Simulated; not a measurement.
# The selenium atom (triplet): density functionals in def2-QZVPP, part 2 of 2

Gaussian basis; def2-QZVPP, all electrons in the functionals, frozen cores in the correlation of double hybrids and RPA. Earlier steps stand in the parts before.

## 10. r2SCANh (unrestricted)

Contents of in.yaml:

```yaml
crystal:
  periodic: [false, false, false]
  atoms:
    - {symbol: Se, position_ang: [0.000000, 0.000000, 0.000000]}
basis:
  gaussian: {orbitals: "def2-QZVPP.json"}
magnetization: {spin_polarized: true, initial_magnetization: 2}
hamiltonian: {xc: {name: r2SCANh}}
```

Launch:

```sh
$ dft run in.yaml --threads 1 --pin off --events-out ev --progress --plain --max-ram 2611MiB
```

What it wrote, cut to the lines that bear on the results:

```text
Functional definition: r2SCANh
  name "r2SCANh"
  cite "Bursch, Neugebauer, Ehlert & Grimme, J. Chem. Phys. 156, 134105 (2022) doi:10.1063/5.0086040"
  cite "Furness, Kaplan, Ning, Perdew & Sun, J. Phys. Chem. Lett. 11, 8208 (2020) doi:10.1021/acs.jpclett.0c02405"
  cite "Furness, Kaplan, Ning, Perdew & Sun, J. Phys. Chem. Lett. 11, 9248 (2020) doi:10.1021/acs.jpclett.0c03077"
  parent r2scan
[...]
519 factors; their error is unknown
[...]
mean field -65348.79608862 eV, -2401.5239612519 hartree, gradient 8.4e-5 eV, S^2 2.005773; 1 other end points of the search recorded, 0 dependent functions left out
reference -65348.79609698 eV, -2401.5239615591 hartree; 18, 16 occupied and 71, 73 virtual orbitals, 519 factors
Total energy: -65348.79609698 eV, -2401.5239615591 hartree
```

It took 4 s on 1 thread of Intel Xeon, shared host.

From the report: ⟨S²⟩ of the determinant 2.006 (pure triplet: 2.00).

## 11. r2SCAN0 (unrestricted)

in.yaml, as its differences from that of step 10:

```diff
@@ -7,2 +7,2 @@
 magnetization: {spin_polarized: true, initial_magnetization: 2}
-hamiltonian: {xc: {name: r2SCANh}}
+hamiltonian: {xc: {name: r2SCAN0}}
```

The command is unchanged.

What it wrote, cut to the lines that bear on the results:

```text
Functional definition: r2SCAN0
  name "r2SCAN0"
  cite "Bursch, Neugebauer, Ehlert & Grimme, J. Chem. Phys. 156, 134105 (2022) doi:10.1063/5.0086040"
  cite "Furness, Kaplan, Ning, Perdew & Sun, J. Phys. Chem. Lett. 11, 8208 (2020) doi:10.1021/acs.jpclett.0c02405"
  cite "Furness, Kaplan, Ning, Perdew & Sun, J. Phys. Chem. Lett. 11, 9248 (2020) doi:10.1021/acs.jpclett.0c03077"
  parent r2scan
[...]
558 factors; their error is unknown
[...]
mean field -65348.72879611 eV, -2401.5214882978 hartree, gradient 9.7e-6 eV, S^2 2.006122; 0 other end points of the search recorded, 0 dependent functions left out
reference -65348.72880329 eV, -2401.5214885616 hartree; 18, 16 occupied and 71, 73 virtual orbitals, 558 factors
Total energy: -65348.72880329 eV, -2401.5214885616 hartree
```

Wall time 2.3 s (1 thread of Intel Xeon, shared host).

From the report: ⟨S²⟩ of the determinant 2.006 (pure triplet: 2.00).

## 12. BHLYP (unrestricted)

in.yaml, as its differences from that of step 11:

```diff
@@ -7,2 +7,2 @@
 magnetization: {spin_polarized: true, initial_magnetization: 2}
-hamiltonian: {xc: {name: r2SCAN0}}
+hamiltonian: {xc: {name: BHLYP}}
```

Same command.

What it wrote:

```text
Functional definition: BHLYP
  name "BHLYP"
  cite "Becke, J. Chem. Phys. 98, 1372 (1993) doi:10.1063/1.464304"
  cite "Becke, Phys. Rev. A 38, 3098 (1988) doi:10.1103/PhysRevA.38.3098"
  cite "Lee, Yang & Parr, Phys. Rev. B 37, 785 (1988) doi:10.1103/PhysRevB.37.785"
  parameter a = 0.5
  exchange = (1 - a)*b88_x + a*exact_x
  correlation = lyp_c
633 factors; their error is unknown
mean field evaluation 1: about -65348.5621 eV, gradient 4.6e0 eV
mean field evaluation 2: about -65348.6580 eV, gradient 1.2e0 eV
mean field evaluation 4: about -65348.6657 eV, gradient 1.8e-1 eV
mean field evaluation 8: about -65349.0747 eV, gradient 1.8e-3 eV
mean field -65349.07470576 eV, -2401.5342002429 hartree, gradient 1.7e-5 eV, S^2 2.004280; 0 other end points of the search recorded, 0 dependent functions left out
reference -65349.07480427 eV, -2401.5342038632 hartree; 18, 16 occupied and 71, 73 virtual orbitals, 633 factors
Total energy: -65349.07480427 eV, -2401.5342038632 hartree
```

It took 1.5 s on 1 thread of Intel Xeon, shared host.

From the report: ⟨S²⟩ of the determinant 2.004 (pure triplet: 2.00).

## 13. CAM-B3LYP (unrestricted)

in.yaml, as its differences from that of step 12:

```diff
@@ -7,2 +7,2 @@
 magnetization: {spin_polarized: true, initial_magnetization: 2}
-hamiltonian: {xc: {name: BHLYP}}
+hamiltonian: {xc: {name: CAM-B3LYP}}
```

The command is unchanged.

What it wrote, cut to the lines that bear on the results:

```text
Functional definition: CAM-B3LYP
  name "CAM-B3LYP"
  cite "Yanai, Tew & Handy, Chem. Phys. Lett. 393, 51 (2004) doi:10.1016/j.cplett.2004.06.011"
  cite "Iikura, Tsuneda, Yanai & Hirao, J. Chem. Phys. 115, 3540 (2001) doi:10.1063/1.1383587"
  cite "Becke, Phys. Rev. A 38, 3098 (1988) doi:10.1103/PhysRevA.38.3098"
  cite "Lee, Yang & Parr, Phys. Rev. B 37, 785 (1988) doi:10.1103/PhysRevB.37.785"
  cite "Vosko, Wilk & Nusair, Can. J. Phys. 58, 1200 (1980) doi:10.1139/p80-159"
[...]
  # Exact exchange under (alpha + beta erf(omega r))/r, Becke's under what is left of 1/r.
[...]
538 factors; their error is unknown
82 factors; integrals over basis functions are off by at most 2.1e-4 eV
[...]
mean field -65352.69734641 eV, -2401.6673298315 hartree, gradient 9.2e-6 eV, S^2 2.003133; 0 other end points of the search recorded, 0 dependent functions left out
reference -65352.69741691 eV, -2401.6673324223 hartree; 18, 16 occupied and 71, 73 virtual orbitals, 538 factors
Total energy: -65352.69741691 eV, -2401.6673324223 hartree
```

Run time: 1.6 s. Hardware: 1 thread of Intel Xeon, shared host.

From the report: ⟨S²⟩ of the determinant 2.003 (pure triplet: 2.00).

## 14. wB97X-V (unrestricted)

in.yaml, as its differences from that of step 13:

```diff
@@ -7,2 +7,2 @@
 magnetization: {spin_polarized: true, initial_magnetization: 2}
-hamiltonian: {xc: {name: CAM-B3LYP}}
+hamiltonian: {xc: {name: wB97X-V}}
```

Same command.

What it wrote, cut to the lines that bear on the results:

```text
Functional definition: wB97X-V
  name "wB97X-V"
  cite "Mardirossian & Head-Gordon, Phys. Chem. Chem. Phys. 16, 9904 (2014) doi:10.1039/C3CP54374A"
  cite "Becke, J. Chem. Phys. 107, 8554 (1997) doi:10.1063/1.475007"
  cite "Vydrov & Van Voorhis, J. Chem. Phys. 133, 244103 (2010) doi:10.1063/1.3521275"
[...]
      + integral(e_c_pw_opposite_spin*poly(b97_u_opposite, cos0, cos1)) + vv10(b, c)
538 factors; their error is unknown
71 factors; integrals over basis functions are off by at most 1.2e-4 eV
[...]
mean field -65343.12017139 eV, -2401.3153751408 hartree, gradient 3.7e-5 eV, S^2 2.003011; 0 other end points of the search recorded, 0 dependent functions left out
reference -65343.12017123 eV, -2401.3153751350 hartree; 18, 16 occupied and 71, 73 virtual orbitals, 538 factors
Total energy: -65343.12017123 eV, -2401.3153751350 hartree
```

Run time: 3.1 s. Hardware: 1 thread of Intel Xeon, shared host.

From the report: ⟨S²⟩ of the determinant 2.003 (pure triplet: 2.00).

## 15. wB97M-V (unrestricted)

in.yaml, as its differences from that of step 14:

```diff
@@ -7,2 +7,3 @@
 magnetization: {spin_polarized: true, initial_magnetization: 2}
-hamiltonian: {xc: {name: wB97X-V}}
+hamiltonian: {xc: {name: wB97M-V}}
+output: {orbitals: {seedname: orbitals}}
```

Launched as before.

What it wrote, cut to the lines that bear on the results:

```text
Functional definition: wB97M-V
  name "wB97M-V"
  cite "Mardirossian & Head-Gordon, J. Chem. Phys. 144, 214110 (2016) doi:10.1063/1.4952647"
  cite "Becke, J. Chem. Phys. 107, 8554 (1997) doi:10.1063/1.475007"
  cite "Vydrov & Van Voorhis, J. Chem. Phys. 133, 244103 (2010) doi:10.1063/1.3521275"
  # Of w^i u^j: cxij and so on, Table III.
[...]
  gx(w, u) = 1 - cx + cx01*u + cx10*w
  gss(w, u) = css00 + css04*u^4 + css10*w + css20*w^2 + css43*w^4*u^3
  gos(w, u) = cos00 + cos10*w + (cos20 + cos21*u)*w^2 + (cos60 + cos61*u)*w^6
[...]
      + integral(e_c_pw_mod_opposite_spin*gos(b97_w_opposite, b97_u_opposite)) + vv10(b, c)
533 factors; their error is unknown
71 factors; integrals over basis functions are off by at most 1.2e-4 eV
[...]
mean field -65345.61357522 eV, -2401.4070060416 hartree, gradient 3.4e-5 eV, S^2 2.003038; 0 other end points of the search recorded, 0 dependent functions left out
reference -65345.61360073 eV, -2401.4070069791 hartree; 18, 16 occupied and 71, 73 virtual orbitals, 533 factors
Total energy: -65345.61360073 eV, -2401.4070069791 hartree
```

Run time: 3 s. Hardware: 1 thread of Intel Xeon, shared host.

From the report: ⟨S²⟩ of the determinant 2.003 (pure triplet: 2.00).

## 16. HSE06 (unrestricted)

in.yaml, as its differences from that of step 15:

```diff
@@ -7,3 +7,2 @@
 magnetization: {spin_polarized: true, initial_magnetization: 2}
-hamiltonian: {xc: {name: wB97M-V}}
-output: {orbitals: {seedname: orbitals}}
+hamiltonian: {xc: {name: HSE06}}
```

The command is unchanged.

What it wrote, cut to the lines that bear on the results:

```text
Functional definition: HSE06
  name "HSE06"
  cite "Heyd, Scuseria & Ernzerhof, J. Chem. Phys. 118, 8207 (2003) doi:10.1063/1.1564060"
  cite "Krukau, Vydrov, Izmaylov & Scuseria, J. Chem. Phys. 125, 224106 (2006) doi:10.1063/1.2404663"
  cite "Heyd & Scuseria, J. Chem. Phys. 120, 7274 (2004) doi:10.1063/1.1668634"
  cite "Ernzerhof & Perdew, J. Chem. Phys. 109, 3313 (1998) doi:10.1063/1.476928"
  cite "Perdew, Burke & Ernzerhof, Phys. Rev. Lett. 77, 3865 (1996) doi:10.1103/PhysRevLett.77.3865"
  parent pbe
[...]
  # The whole range is PBE's own exchange, as in plane waves. The composition of these papers is wPBEh.
[...]
558 factors; their error is unknown
26 factors; integrals over basis functions are off by at most 9.3e-7 eV
[...]
mean field -65341.58229278 eV, -2401.2588591445 hartree, gradient 3.6e-6 eV, S^2 2.004291; 0 other end points of the search recorded, 0 dependent functions left out
reference -65341.58231649 eV, -2401.2588600159 hartree; 18, 16 occupied and 71, 73 virtual orbitals, 558 factors
Total energy: -65341.58231649 eV, -2401.2588600159 hartree
```

Run time: 1.4 s. Hardware: 1 thread of Intel Xeon, shared host.

From the report: ⟨S²⟩ of the determinant 2.004 (pure triplet: 2.00).

## 17. B2PLYP (unrestricted)

in.yaml, as its differences from that of step 16:

```diff
@@ -7,2 +7,3 @@
 magnetization: {spin_polarized: true, initial_magnetization: 2}
-hamiltonian: {xc: {name: HSE06}}
+hamiltonian: {xc: {name: B2PLYP}}
+correlation: {electrons: outside_noble_gas}
```

The command is unchanged.

What it wrote, cut to the lines that bear on the results:

```text
Functional definition: B2PLYP
  name "B2PLYP"
  cite "Grimme, J. Chem. Phys. 124, 034108 (2006) doi:10.1063/1.2148954"
  cite "Becke, Phys. Rev. A 38, 3098 (1988) doi:10.1103/PhysRevA.38.3098"
  cite "Lee, Yang & Parr, Phys. Rev. B 37, 785 (1988) doi:10.1103/PhysRevB.37.785"
[...]
593 factors; integrals over basis functions are off by at most 1.6e-4 eV
[...]
mean field -65337.08187732 eV, -2401.0934719268 hartree, gradient 9.1e-6 eV, S^2 2.005202; 0 other end points of the search recorded, 0 dependent functions left out
14 core orbitals not correlated: weight in the atoms' cores, before any rotation towards them, 1.000 or more for the frozen orbitals, at most 0.000 for the correlated occupied ones
reference -65337.08196950 eV, -2401.0934753144 hartree; 4, 2 occupied and 71, 73 virtual orbitals, 593 factors
second order -3.64822869 eV of doubles, -0.00000000 eV of singles
Total energy: -65338.06699125 eV, -2401.1296741959 hartree
```

Wall time 2.6 s (1 thread of Intel Xeon, shared host).

From the report: ⟨S²⟩ of the determinant 2.005 (pure triplet: 2.00).

## 18. PBE-QIDH (unrestricted)

in.yaml, as its differences from that of step 17:

```diff
@@ -7,3 +7,3 @@
 magnetization: {spin_polarized: true, initial_magnetization: 2}
-hamiltonian: {xc: {name: B2PLYP}}
+hamiltonian: {xc: {name: PBE-QIDH}}
 correlation: {electrons: outside_noble_gas}
```

The command is unchanged.

What it wrote, cut to the lines that bear on the results:

```text
Functional definition: PBE-QIDH
  name "PBE-QIDH"
  cite "Brémond, Sancho-García, Pérez-Jiménez & Adamo, J. Chem. Phys. 141, 031101 (2014) doi:10.1063/1.4890314"
  cite "Perdew, Burke & Ernzerhof, Phys. Rev. Lett. 77, 3865 (1996) doi:10.1103/PhysRevLett.77.3865"
[...]
593 factors; integrals over basis functions are off by at most 1.6e-4 eV
[...]
mean field -65330.63544001 eV, -2400.8565697253 hartree, gradient 3.7e-6 eV, S^2 2.007364; 0 other end points of the search recorded, 0 dependent functions left out
14 core orbitals not correlated: weight in the atoms' cores, before any rotation towards them, 1.000 or more for the frozen orbitals, at most 0.000 for the correlated occupied ones
reference -65330.63544737 eV, -2400.8565699958 hartree; 4, 2 occupied and 71, 73 virtual orbitals, 593 factors
second order -3.38930961 eV of doubles, -0.00000000 eV of singles
Total energy: -65331.76521724 eV, -2400.8980882727 hartree
```

It took 2.6 s on 1 thread of Intel Xeon, shared host.

From the report: ⟨S²⟩ of the determinant 2.007 (pure triplet: 2.00).

## 19. Side by side

```
functional  energy (eV)   ⟨S²⟩   time
     SPW92  -65255.7706  2.002  1.7 s
       PBE  -65339.3855  2.003  2.6 s
      BLYP  -65350.4008  2.002  3.3 s
    revPBE  -65343.9134  2.004  2.2 s
    r2SCAN  -65348.8492  2.006    6 s
    B97M-V  -65337.1998  2.006  5.5 s
      PBE0  -65341.4901  2.004  1.4 s
     B3LYP  -65350.2517  2.003  1.4 s
   r2SCANh  -65348.7961  2.006    4 s
   r2SCAN0  -65348.7288  2.006  2.3 s
     BHLYP  -65349.0748  2.004  1.5 s
 CAM-B3LYP  -65352.6974  2.003  1.6 s
   wB97X-V  -65343.1202  2.003  3.1 s
   wB97M-V  -65345.6136  2.003    3 s
     HSE06  -65341.5823  2.004  1.4 s
    B2PLYP  -65338.0670  2.005  2.6 s
  PBE-QIDH  -65331.7652  2.007  2.6 s
```

Orbital levels of the runs that wrote orbitals: PBE HOMO -5.73, LUMO -5.40 eV; PBE0 HOMO -6.90, LUMO -4.23 eV; wB97M-V HOMO -9.07, LUMO -2.19 eV.

## 20. Results

The summary covers parts 1 to 2.

| quantity | value |
| --- | --- |
| spread of total energies | 96.9 eV |
| quickest, slowest | B3LYP 1.4 s, r2SCAN 6 s |

**Reading.** Total energies of different functionals can't be ranked; only differences within one functional count. These atomic energies are the zero for atomisation energies at the same level.
